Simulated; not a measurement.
Crystal: Nb3Ru.

```xyz
4
Lattice="0.0000 3.2319 3.2319 3.2319 0.0000 3.2319 3.2319 3.2319 0.0000" Properties=species:S:1:pos:R:3 pbc="T T T"
Ru    0.0000    0.0000    0.0000
Nb    3.2319    3.2319    3.2319
Nb    4.8478    4.8478    4.8478
Nb    1.6159    1.6159    1.6159
```

The cell comes from a database or a generator and needn't be the stable form of this composition.

```yaml
Program: an electronic-structure code
Task: single point
Functional: PBEsol
Potentials_or_basis: built-in PAW
Cutoff: "420 eV (not typed: the program's choice for these potentials)"
k_mesh: 7 × 7 × 7
Occupations: fermi-dirac, width 0.05 eV
Spin: no spin polarisation
```

On this cell: pressure -7.6 GPa; largest force zero by symmetry; band gap on the k mesh none (metal or under the smearing width).

The same run follows on a disturbed copy (atoms moved at random, drawn with an rms of 0.05 Å):

```xyz
4
Lattice="0.0000 3.2319 3.2319 3.2319 0.0000 3.2319 3.2319 3.2319 0.0000" Properties=species:S:1:pos:R:3 pbc="T T T"
Ru    0.0488    0.0049   -0.0009
Nb    3.2257    3.2552    3.2766
Nb    4.8522    4.8175    4.8727
Nb    1.5991    1.5894    1.6178
```

Problem. What does the disturbed cell give?

Solution. The energy (extrapolated to zero smearing) moves by +10.1 meV/atom; pressure -7.3 GPa; largest force 0.690 eV/Å; band gap on the k mesh none (metal or under the smearing width).

Forces on the atoms (eV/Å):
```
Ru  -0.472 -0.138  0.210
Nb   0.162 -0.525 -0.417
Nb   0.014  0.358 -0.061
Nb   0.296  0.305  0.267
```

Stress tensor (GPa, compression positive):
```
-7.25  0.02  0.03
 0.02 -7.45  0.01
 0.03  0.01 -7.26
```

Caveats: the PAW data sets come from PBE, with cores solved anew for the run's functional, which leaves a small shift of forces and pressure.

Run times: of two timed runs behind this (PBEsol single point; inputs of 4 atoms), the shorter needed 2.9 s of wall time and the longer 24 s, on one thread of Intel Xeon at 2.3 GHz. Launch command: `dft run input.yaml --threads 1 --pin off --max-ram 3584MiB --backend cpu --events-out ev --progress --plain --runs-dir out`. The hosts were shared, so the times are rough. The program was a development build.
